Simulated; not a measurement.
# BF3H2O2 (built from SMILES FB(F)F.OO): Born-Oppenheimer dynamics

Aim: follow the atoms for 80 steps of 0.5 fs with a Nosé-Hoover thermostat, with velocities drawn for 200 K, and see to which side of the barrier the system falls.

Method: PBE0-D4/def2-SVP; program: unnamed code, Gaussian basis.

2 further runs of the same task are left out: 2 that didn't finish.

### 1 Where the work starts

The start, a first-order saddle point found at PBE0-D4 in triple zeta: 8 atoms, charge 0, spin multiplicity 1.

Atoms are counted from 1 here; the program's logs count them from 0.

Bond lengths: B1–F3 1.320 Å, B1–F4 1.326 Å, B1–O6 1.523 Å, F2–H5 1.107 Å, O6–O7 1.422 Å, O7–H8 0.966 Å. Angles: F3–B1–F4 120.4°, F3–B1–O6 117.0°, F4–B1–O6 111.5°, B1–O6–O7 112.6°, O6–O7–H8 100.2°.

Geometry (Å):

```
atom    x (Å)    y (Å)    z (Å)
  B1  -0.7326  -0.1798  -0.4028
  F2   0.3015  -0.1560  -1.6804
  F3  -0.9200  -1.4271  -0.0153
  F4  -1.7675   0.5844  -0.7263
  H5   0.8106   0.3722  -0.8508
  O6   0.3416   0.6157   0.3267
  O7   1.0526  -0.1690   1.2758
  H8   0.9137   0.3596   2.0729
```

### 2 The run

md/in.yaml

```yaml
crystal:
  periodic: [false, false, false]
  atoms:
    - {symbol: B, position_ang: [-0.732615, -0.179782, -0.402797]}
    - {symbol: F, position_ang: [0.301542, -0.156003, -1.680395]}
    - {symbol: F, position_ang: [-0.919975, -1.427130, -0.015295]}
    - {symbol: F, position_ang: [-1.767454, 0.584383, -0.726302]}
    - {symbol: H, position_ang: [0.810556, 0.372242, -0.850829]}
    - {symbol: O, position_ang: [0.341623, 0.615737, 0.326715]}
    - {symbol: O, position_ang: [1.052590, -0.169003, 1.275794]}
    - {symbol: H, position_ang: [0.913733, 0.359556, 2.072908]}
basis:
  gaussian: {orbitals: def2-SVP}
hamiltonian: {xc: pbe0, dispersion: d4}
md: {n_steps: 80, timestep: 0.5, temperature: 200, ensemble: nvt_nose_hoover, seed: 983, initial_velocities: maxwell_boltzmann}
```

On the command line:

```sh
$ dft run in.yaml --threads 4 --pin off --events-out ev --progress --plain --max-ram 9574MiB
```

The log of the run:

```text
Functional definition: PBE0
  name "PBE0"
  cite "Adamo & Barone, J. Chem. Phys. 110, 6158 (1999) doi:10.1063/1.478522"
  cite "Perdew, Burke & Ernzerhof, Phys. Rev. Lett. 77, 3865 (1996) doi:10.1103/PhysRevLett.77.3865"
  parent pbe
  parameter a = 0.25
  parameter kappa = 0.804
  parameter beta = 0.06672455060314922
  exchange = (1 - a)*pbe_x(kappa = kappa, mu = beta*pi^2/3) + a*exact_x
  correlation = pbe_c(beta = beta)
984 factors; integrals over basis functions are off by at most 4.6e-4 eV
mean field evaluation 1: about -12928.6918 eV, gradient 4.6e1 eV
mean field evaluation 2: about -12927.5564 eV, gradient 5.4e1 eV
mean field evaluation 4: about -12931.8283 eV, gradient 2.8e0 eV
mean field evaluation 8: about -12931.9120 eV, gradient 2.3e-1 eV
mean field evaluation 16: about -12931.9121 eV, gradient 1.7e-5 eV
mean field -12931.91213525 eV, -475.2390054054 hartree, gradient 1.6e-5 eV, S^2 0.000000; 0 other end points of the search recorded, 0 dependent functions left out
the calculation of the forces begins
reference -12931.91215538 eV, -475.2390061453 hartree; 25, 25 occupied and 69, 69 virtual orbitals, 984 factors
md step     0: t =     0.00 fs  T =   200.0 K  F+E_penalty+E_count = -12932.00843390 eV  E_kin = 0.155112 eV  conserved = -12931.85332190 eV  (28 SCF iters)
[... from here on, the SCF cycles and remarks between the steps are left out ...]
md step     1: t =     0.50 fs  T =   200.0 K  F+E_penalty+E_count = -12932.00844711 eV  E_kin = 0.155120 eV  conserved = -12931.85332675 eV  (33 SCF iters)
md step     2: t =     1.00 fs  T =   198.4 K  F+E_penalty+E_count = -12932.00718237 eV  E_kin = 0.153858 eV  conserved = -12931.85332409 eV  (32 SCF iters)
md step     3: t =     1.50 fs  T =   195.2 K  F+E_penalty+E_count = -12932.00469356 eV  E_kin = 0.151381 eV  conserved = -12931.85331299 eV  (33 SCF iters)
md step     4: t =     2.00 fs  T =   190.7 K  F+E_penalty+E_count = -12932.00116648 eV  E_kin = 0.147871 eV  conserved = -12931.85329541 eV  (33 SCF iters)
md step     5: t =     2.50 fs  T =   185.2 K  F+E_penalty+E_count = -12931.99688970 eV  E_kin = 0.143616 eV  conserved = -12931.85327490 eV  (32 SCF iters)
md step     6: t =     3.00 fs  T =   179.2 K  F+E_penalty+E_count = -12931.99219547 eV  E_kin = 0.138942 eV  conserved = -12931.85325564 eV  (33 SCF iters)
md step     7: t =     3.50 fs  T =   173.0 K  F+E_penalty+E_count = -12931.98739279 eV  E_kin = 0.134156 eV  conserved = -12931.85324082 eV  (33 SCF iters)
md step     8: t =     4.00 fs  T =   167.0 K  F+E_penalty+E_count = -12931.98271799 eV  E_kin = 0.129493 eV  conserved = -12931.85323159 eV  (25 SCF iters)
md step     9: t =     4.50 fs  T =   161.3 K  F+E_penalty+E_count = -12931.97831896 eV  E_kin = 0.125102 eV  conserved = -12931.85322660 eV  (25 SCF iters)
md step    10: t =     5.00 fs  T =   156.1 K  F+E_penalty+E_count = -12931.97427552 eV  E_kin = 0.121067 eV  conserved = -12931.85322315 eV  (25 SCF iters)
md step    11: t =     5.50 fs  T =   151.4 K  F+E_penalty+E_count = -12931.97064169 eV  E_kin = 0.117444 eV  conserved = -12931.85321860 eV  (25 SCF iters)
md step    12: t =     6.00 fs  T =   147.4 K  F+E_penalty+E_count = -12931.96748663 eV  E_kin = 0.114302 eV  conserved = -12931.85321197 eV  (25 SCF iters)
md step    13: t =     6.50 fs  T =   144.1 K  F+E_penalty+E_count = -12931.96490992 eV  E_kin = 0.111741 eV  conserved = -12931.85320478 eV  (25 SCF iters)
md step    14: t =     7.00 fs  T =   141.7 K  F+E_penalty+E_count = -12931.96301796 eV  E_kin = 0.109863 eV  conserved = -12931.85320060 eV  (25 SCF iters)
md step    15: t =     7.50 fs  T =   140.2 K  F+E_penalty+E_count = -12931.96186975 eV  E_kin = 0.108723 eV  conserved = -12931.85320330 eV  (25 SCF iters)
md step    16: t =     8.00 fs  T =   139.6 K  F+E_penalty+E_count = -12931.96141925 eV  E_kin = 0.108274 eV  conserved = -12931.85321457 eV  (33 SCF iters)
md step    17: t =     8.50 fs  T =   139.7 K  F+E_penalty+E_count = -12931.96148971 eV  E_kin = 0.108341 eV  conserved = -12931.85323285 eV  (33 SCF iters)
md step    18: t =     9.00 fs  T =   140.1 K  F+E_penalty+E_count = -12931.96179955 eV  E_kin = 0.108646 eV  conserved = -12931.85325354 eV  (33 SCF iters)
md step    19: t =     9.50 fs  T =   140.4 K  F+E_penalty+E_count = -12931.96203391 eV  E_kin = 0.108881 eV  conserved = -12931.85327104 eV  (29 SCF iters)
md step    20: t =    10.00 fs  T =   140.3 K  F+E_penalty+E_count = -12931.96193046 eV  E_kin = 0.108786 eV  conserved = -12931.85328127 eV  (33 SCF iters)
md step    21: t =    10.50 fs  T =   139.5 K  F+E_penalty+E_count = -12931.96134197 eV  E_kin = 0.108217 eV  conserved = -12931.85328298 eV  (32 SCF iters)
md step    22: t =    11.00 fs  T =   138.2 K  F+E_penalty+E_count = -12931.96025251 eV  E_kin = 0.107154 eV  conserved = -12931.85327840 eV  (32 SCF iters)
md step    23: t =    11.50 fs  T =   136.3 K  F+E_penalty+E_count = -12931.95874500 eV  E_kin = 0.105678 eV  conserved = -12931.85327104 eV  (33 SCF iters)
md step    24: t =    12.00 fs  T =   134.0 K  F+E_penalty+E_count = -12931.95694325 eV  E_kin = 0.103908 eV  conserved = -12931.85326440 eV  (33 SCF iters)
md step    25: t =    12.50 fs  T =   131.5 K  F+E_penalty+E_count = -12931.95495582 eV  E_kin = 0.101951 eV  conserved = -12931.85326027 eV  (33 SCF iters)
md step    26: t =    13.00 fs  T =   128.8 K  F+E_penalty+E_count = -12931.95284752 eV  E_kin = 0.099873 eV  conserved = -12931.85325794 eV  (33 SCF iters)
md step    27: t =    13.50 fs  T =   126.0 K  F+E_penalty+E_count = -12931.95065090 eV  E_kin = 0.097708 eV  conserved = -12931.85325453 eV  (33 SCF iters)
md step    28: t =    14.00 fs  T =   123.1 K  F+E_penalty+E_count = -12931.94841267 eV  E_kin = 0.095509 eV  conserved = -12931.85324625 eV  (33 SCF iters)
md step    29: t =    14.50 fs  T =   120.4 K  F+E_penalty+E_count = -12931.94625411 eV  E_kin = 0.093397 eV  conserved = -12931.85323030 eV  (33 SCF iters)
md step    30: t =    15.00 fs  T =   118.1 K  F+E_penalty+E_count = -12931.94441591 eV  E_kin = 0.091615 eV  conserved = -12931.85320651 eV  (33 SCF iters)
md step    31: t =    15.50 fs  T =   116.7 K  F+E_penalty+E_count = -12931.94326140 eV  E_kin = 0.090523 eV  conserved = -12931.85317814 eV  (33 SCF iters)
md step    32: t =    16.00 fs  T =   116.8 K  F+E_penalty+E_count = -12931.94322833 eV  E_kin = 0.090553 eV  conserved = -12931.85315049 eV  (33 SCF iters)
md step    33: t =    16.50 fs  T =   118.8 K  F+E_penalty+E_count = -12931.94474700 eV  E_kin = 0.092131 eV  conserved = -12931.85312868 eV  (32 SCF iters)
md step    34: t =    17.00 fs  T =   123.3 K  F+E_penalty+E_count = -12931.94816194 eV  E_kin = 0.095600 eV  conserved = -12931.85311564 eV  (32 SCF iters)
md step    35: t =    17.50 fs  T =   130.5 K  F+E_penalty+E_count = -12931.95369239 eV  E_kin = 0.101182 eV  conserved = -12931.85310833 eV  (31 SCF iters)
md step    36: t =    18.00 fs  T =   140.5 K  F+E_penalty+E_count = -12931.96146086 eV  E_kin = 0.109004 eV  conserved = -12931.85310438 eV  (31 SCF iters)
md step    37: t =    18.50 fs  T =   153.6 K  F+E_penalty+E_count = -12931.97155365 eV  E_kin = 0.119159 eV  conserved = -12931.85309752 eV  (29 SCF iters)
md step    38: t =    19.00 fs  T =   169.9 K  F+E_penalty+E_count = -12931.98410104 eV  E_kin = 0.131780 eV  conserved = -12931.85308591 eV  (31 SCF iters)
md step    39: t =    19.50 fs  T =   189.6 K  F+E_penalty+E_count = -12931.99931573 eV  E_kin = 0.147080 eV  conserved = -12931.85307109 eV  (31 SCF iters)
md step    40: t =    20.00 fs  T =   213.2 K  F+E_penalty+E_count = -12932.01747651 eV  E_kin = 0.165333 eV  conserved = -12931.85305889 eV  (32 SCF iters)
md step    41: t =    20.50 fs  T =   240.9 K  F+E_penalty+E_count = -12932.03884954 eV  E_kin = 0.186795 eV  conserved = -12931.85305841 eV  (32 SCF iters)
md step    42: t =    21.00 fs  T =   272.8 K  F+E_penalty+E_count = -12932.06356066 eV  E_kin = 0.211582 eV  conserved = -12931.85308172 eV  (32 SCF iters)
md step    43: t =    21.50 fs  T =   308.8 K  F+E_penalty+E_count = -12932.09143355 eV  E_kin = 0.239502 eV  conserved = -12931.85314218 eV  (32 SCF iters)
md step    44: t =    22.00 fs  T =   348.0 K  F+E_penalty+E_count = -12932.12181884 eV  E_kin = 0.269893 eV  conserved = -12931.85325151 eV  (32 SCF iters)
md step    45: t =    22.50 fs  T =   388.7 K  F+E_penalty+E_count = -12932.15346207 eV  E_kin = 0.301494 eV  conserved = -12931.85341225 eV  (32 SCF iters, 3 dispersion substeps)
md step    46: t =    23.00 fs  T =   428.7 K  F+E_penalty+E_count = -12932.18452205 eV  E_kin = 0.332479 eV  conserved = -12931.85360309 eV  (32 SCF iters, 3 dispersion substeps)
md step    47: t =    23.50 fs  T =   465.3 K  F+E_penalty+E_count = -12932.21293858 eV  E_kin = 0.360845 eV  conserved = -12931.85376165 eV  (32 SCF iters, 3 dispersion substeps)
md step    48: t =    24.00 fs  T =   496.8 K  F+E_penalty+E_count = -12932.23736180 eV  E_kin = 0.385336 eV  conserved = -12931.85378467 eV  (31 SCF iters, 3 dispersion substeps)
md step    49: t =    24.50 fs  T =   524.5 K  F+E_penalty+E_count = -12932.25856757 eV  E_kin = 0.406813 eV  conserved = -12931.85358132 eV  (31 SCF iters, 3 dispersion substeps)
md step    50: t =    25.00 fs  T =   553.4 K  F+E_penalty+E_count = -12932.28053148 eV  E_kin = 0.429208 eV  conserved = -12931.85318794 eV  (31 SCF iters, 3 dispersion substeps)
md step    51: t =    25.50 fs  T =   591.3 K  F+E_penalty+E_count = -12932.30958406 eV  E_kin = 0.458601 eV  conserved = -12931.85284794 eV  (31 SCF iters, 3 dispersion substeps)
md step    52: t =    26.00 fs  T =   644.3 K  F+E_penalty+E_count = -12932.35075559 eV  E_kin = 0.499688 eV  conserved = -12931.85288591 eV  (31 SCF iters, 3 dispersion substeps)
md step    53: t =    26.50 fs  T =   711.2 K  F+E_penalty+E_count = -12932.40326210 eV  E_kin = 0.551565 eV  conserved = -12931.85340548 eV  (31 SCF iters, 3 dispersion substeps)
md step    54: t =    27.00 fs  T =   782.2 K  F+E_penalty+E_count = -12932.45927955 eV  E_kin = 0.606648 eV  conserved = -12931.85414398 eV  (31 SCF iters, 3 dispersion substeps)
md step    55: t =    27.50 fs  T =   843.8 K  F+E_penalty+E_count = -12932.50787342 eV  E_kin = 0.654396 eV  conserved = -12931.85468551 eV  (31 SCF iters, 3 dispersion substeps)
md step    56: t =    28.00 fs  T =   885.9 K  F+E_penalty+E_count = -12932.54108311 eV  E_kin = 0.687074 eV  conserved = -12931.85478452 eV  (29 SCF iters, 3 dispersion substeps)
md step    57: t =    28.50 fs  T =   906.8 K  F+E_penalty+E_count = -12932.55758934 eV  E_kin = 0.703316 eV  conserved = -12931.85448202 eV  (31 SCF iters, 3 dispersion substeps)
md step    58: t =    29.00 fs  T =   912.6 K  F+E_penalty+E_count = -12932.56224175 eV  E_kin = 0.707765 eV  conserved = -12931.85398511 eV  (31 SCF iters, 3 dispersion substeps)
md step    59: t =    29.50 fs  T =   913.1 K  F+E_penalty+E_count = -12932.56302208 eV  E_kin = 0.708194 eV  conserved = -12931.85350662 eV  (31 SCF iters, 3 dispersion substeps)
md step    60: t =    30.00 fs  T =   918.4 K  F+E_penalty+E_count = -12932.56773066 eV  E_kin = 0.712254 eV  conserved = -12931.85319402 eV  (31 SCF iters, 3 dispersion substeps)
md step    61: t =    30.50 fs  T =   934.9 K  F+E_penalty+E_count = -12932.58157169 eV  E_kin = 0.725056 eV  conserved = -12931.85312977 eV  (31 SCF iters, 3 dispersion substeps)
md step    62: t =    31.00 fs  T =   964.2 K  F+E_penalty+E_count = -12932.60577810 eV  E_kin = 0.747779 eV  conserved = -12931.85334496 eV  (31 SCF iters, 3 dispersion substeps)
md step    63: t =    31.50 fs  T =  1002.1 K  F+E_penalty+E_count = -12932.63709889 eV  E_kin = 0.777159 eV  conserved = -12931.85382511 eV  (31 SCF iters, 3 dispersion substeps)
md step    64: t =    32.00 fs  T =  1039.0 K  F+E_penalty+E_count = -12932.66810535 eV  E_kin = 0.805823 eV  conserved = -12931.85448912 eV  (31 SCF iters, 3 dispersion substeps)
md step    65: t =    32.50 fs  T =  1062.2 K  F+E_penalty+E_count = -12932.68864144 eV  E_kin = 0.823801 eV  conserved = -12931.85514728 eV  (31 SCF iters, 3 dispersion substeps)
md step    66: t =    33.00 fs  T =  1059.5 K  F+E_penalty+E_count = -12932.68898346 eV  E_kin = 0.821711 eV  conserved = -12931.85548106 eV  (31 SCF iters, 3 dispersion substeps)
md step    67: t =    33.50 fs  T =  1025.8 K  F+E_penalty+E_count = -12932.66476607 eV  E_kin = 0.795577 eV  conserved = -12931.85515964 eV  (31 SCF iters, 3 dispersion substeps)
md step    68: t =    34.00 fs  T =   968.6 K  F+E_penalty+E_count = -12932.62170190 eV  E_kin = 0.751221 eV  conserved = -12931.85414943 eV  (31 SCF iters, 3 dispersion substeps)
md step    69: t =    34.50 fs  T =   907.6 K  F+E_penalty+E_count = -12932.57551731 eV  E_kin = 0.703881 eV  conserved = -12931.85299527 eV  (31 SCF iters, 3 dispersion substeps)
md step    70: t =    35.00 fs  T =   864.0 K  F+E_penalty+E_count = -12932.54358574 eV  E_kin = 0.670100 eV  conserved = -12931.85253941 eV  (31 SCF iters, 3 dispersion substeps)
md step    71: t =    35.50 fs  T =   846.4 K  F+E_penalty+E_count = -12932.53281409 eV  E_kin = 0.656435 eV  conserved = -12931.85309219 eV  (31 SCF iters, 3 dispersion substeps)
md step    72: t =    36.00 fs  T =   845.2 K  F+E_penalty+E_count = -12932.53530083 eV  E_kin = 0.655506 eV  conserved = -12931.85408254 eV  (31 SCF iters, 3 dispersion substeps)
md step    73: t =    36.50 fs  T =   842.6 K  F+E_penalty+E_count = -12932.53643331 eV  E_kin = 0.653488 eV  conserved = -12931.85470499 eV  (31 SCF iters, 3 dispersion substeps)
md step    74: t =    37.00 fs  T =   826.7 K  F+E_penalty+E_count = -12932.52664149 eV  E_kin = 0.641155 eV  conserved = -12931.85463808 eV  (31 SCF iters, 3 dispersion substeps)
md step    75: t =    37.50 fs  T =   798.1 K  F+E_penalty+E_count = -12932.50657093 eV  E_kin = 0.619003 eV  conserved = -12931.85407853 eV  (29 SCF iters, 3 dispersion substeps)
md step    76: t =    38.00 fs  T =   767.3 K  F+E_penalty+E_count = -12932.48457517 eV  E_kin = 0.595058 eV  conserved = -12931.85339091 eV  (31 SCF iters, 3 dispersion substeps)
md step    77: t =    38.50 fs  T =   747.4 K  F+E_penalty+E_count = -12932.47128971 eV  E_kin = 0.579668 eV  conserved = -12931.85285588 eV  (32 SCF iters, 3 dispersion substeps)
md step    78: t =    39.00 fs  T =   749.3 K  F+E_penalty+E_count = -12932.47516260 eV  E_kin = 0.581091 eV  conserved = -12931.85261529 eV  (31 SCF iters, 3 dispersion substeps)
md step    79: t =    39.50 fs  T =   777.5 K  F+E_penalty+E_count = -12932.50003325 eV  E_kin = 0.603034 eV  conserved = -12931.85271215 eV  (31 SCF iters, 3 dispersion substeps)
md step    80: t =    40.00 fs  T =   830.1 K  F+E_penalty+E_count = -12932.54432529 eV  E_kin = 0.643830 eV  conserved = -12931.85313355 eV  (27 SCF iters, 3 dispersion substeps)
Total energy: -12932.54434629 eV, -475.2622387327 hartree
Atom 0 at    -0.713733    -0.270515    -0.762759 Å, force    -2.381752    -0.053298     4.013298 eV/Å
Atom 1 at     0.110628    -0.193609    -1.725590 Å, force     1.205108    -0.338528    -3.396135 eV/Å
Atom 2 at    -0.832226    -1.419271    -0.013437 Å, force    -0.063215     1.200206    -1.277074 eV/Å
Atom 3 at    -1.761531     0.616872    -0.648994 Å, force     1.174205    -1.143912    -0.464707 eV/Å
Atom 4 at     1.407179     0.923444    -0.113549 Å, force    -2.019561    -0.862647     0.923531 eV/Å
Atom 5 at     0.539539     0.605296     0.331464 Å, force     1.704174     1.591789    -0.904335 eV/Å
Atom 6 at     0.958497    -0.123457     1.427384 Å, force     0.231094    -0.235020     0.951523 eV/Å
Atom 7 at     0.299527     0.172528     2.074256 Å, force     0.149948    -0.158590     0.153900 eV/Å
Dipole moment:     0.491398     0.397470     0.326443 e Å
```

It took 3.1 min on 4 threads of Intel Xeon at 2.50GHz, shared host.

### 3 Frames and traces

Every 5 steps:

```
time (fs)  T (K)  potential (meV)  potential + kinetic (meV)  B1–O6 (Å)  F2–H5 (Å)  B1–F2 (Å)  H5–O6 (Å)
     0.00    200              0.0                        0.0      1.523      1.107      1.644      1.291
     2.50    185             11.5                        0.0      1.519      1.114      1.625      1.299
     5.00    156             34.2                        0.1      1.516      1.119      1.606      1.309
     7.50    140             46.6                        0.2      1.516      1.123      1.589      1.320
    10.00    140             46.5                        0.2      1.519      1.126      1.574      1.326
    12.50    131             53.5                        0.3      1.523      1.132      1.563      1.323
    15.00    118             64.0                        0.5      1.528      1.145      1.556      1.305
    17.50    130             54.7                        0.8      1.534      1.174      1.551      1.265
    20.00    213             -9.0                        1.2      1.542      1.232      1.545      1.194
    22.50    389           -145.0                        1.4      1.554      1.336      1.536      1.085
    25.00    553           -272.1                        2.0      1.575      1.491      1.515      0.974
    27.50    844           -499.4                       -0.2      1.607      1.659      1.477      0.981
    30.00    918           -559.3                       -2.2      1.648      1.835      1.420      1.041
    32.50   1062           -680.2                      -11.5      1.698      1.995      1.354      0.991
    35.00    864           -535.2                      -20.2      1.756      2.128      1.293      0.922
    37.50    798           -498.1                      -34.2      1.817      2.255      1.261      0.995
    40.00    830           -535.9                      -47.2      1.880      2.351      1.270      1.026
```

Energies count from the start.

Positions (Å) and forces (eV/Å) at 16.00 fs:

```xyz
8

B    -0.695   -0.159   -0.441   -0.226   -0.693    0.085
F     0.220   -0.181   -1.696    0.571    0.335    0.115
F    -0.871   -1.407   -0.042   -0.075   -0.306    0.312
F    -1.749    0.580   -0.708   -0.571    0.596   -0.027
H     0.833    0.320   -0.855    0.016    0.166    0.356
O     0.387    0.608    0.323    0.310   -0.155   -1.125
O     1.018   -0.157    1.333   -0.168    0.190   -0.191
H     0.610    0.291    2.083    0.142   -0.133    0.475
```

Positions (Å) and forces (eV/Å) at 40.00 fs:

```xyz
8

B    -0.714   -0.271   -0.763   -2.382   -0.053    4.013
F     0.111   -0.194   -1.726    1.205   -0.339   -3.396
F    -0.832   -1.419   -0.013   -0.063    1.200   -1.277
F    -1.762    0.617   -0.649    1.174   -1.144   -0.465
H     1.407    0.923   -0.114   -2.020   -0.863    0.924
O     0.540    0.605    0.331    1.704    1.592   -0.904
O     0.958   -0.123    1.427    0.231   -0.235    0.952
H     0.300    0.173    2.074    0.150   -0.159    0.154
```

### 4 Outcome

| quantity | value |
| --- | --- |
| length | 80 steps, 40.0 fs |
| temperature at the start | 200 K |
| mean temperature, second half | 737 K |
| lowest and highest potential energy, from the first frame | -681 and 65 meV |
| largest change of potential + kinetic | 47.2 meV |

In words: By the last frame it has moved back towards the start side of the step. The system runs downhill by 0.68 eV, and that energy turns into motion. The thermostat trades energy with the molecule, so the sum of potential and kinetic energy isn't conserved: it changes by -47 meV over the run. The mean temperature of the second half is still well above the 200 K set. The instant temperature ranges from 117 to 1062 K, as energy passes between motion and strain.
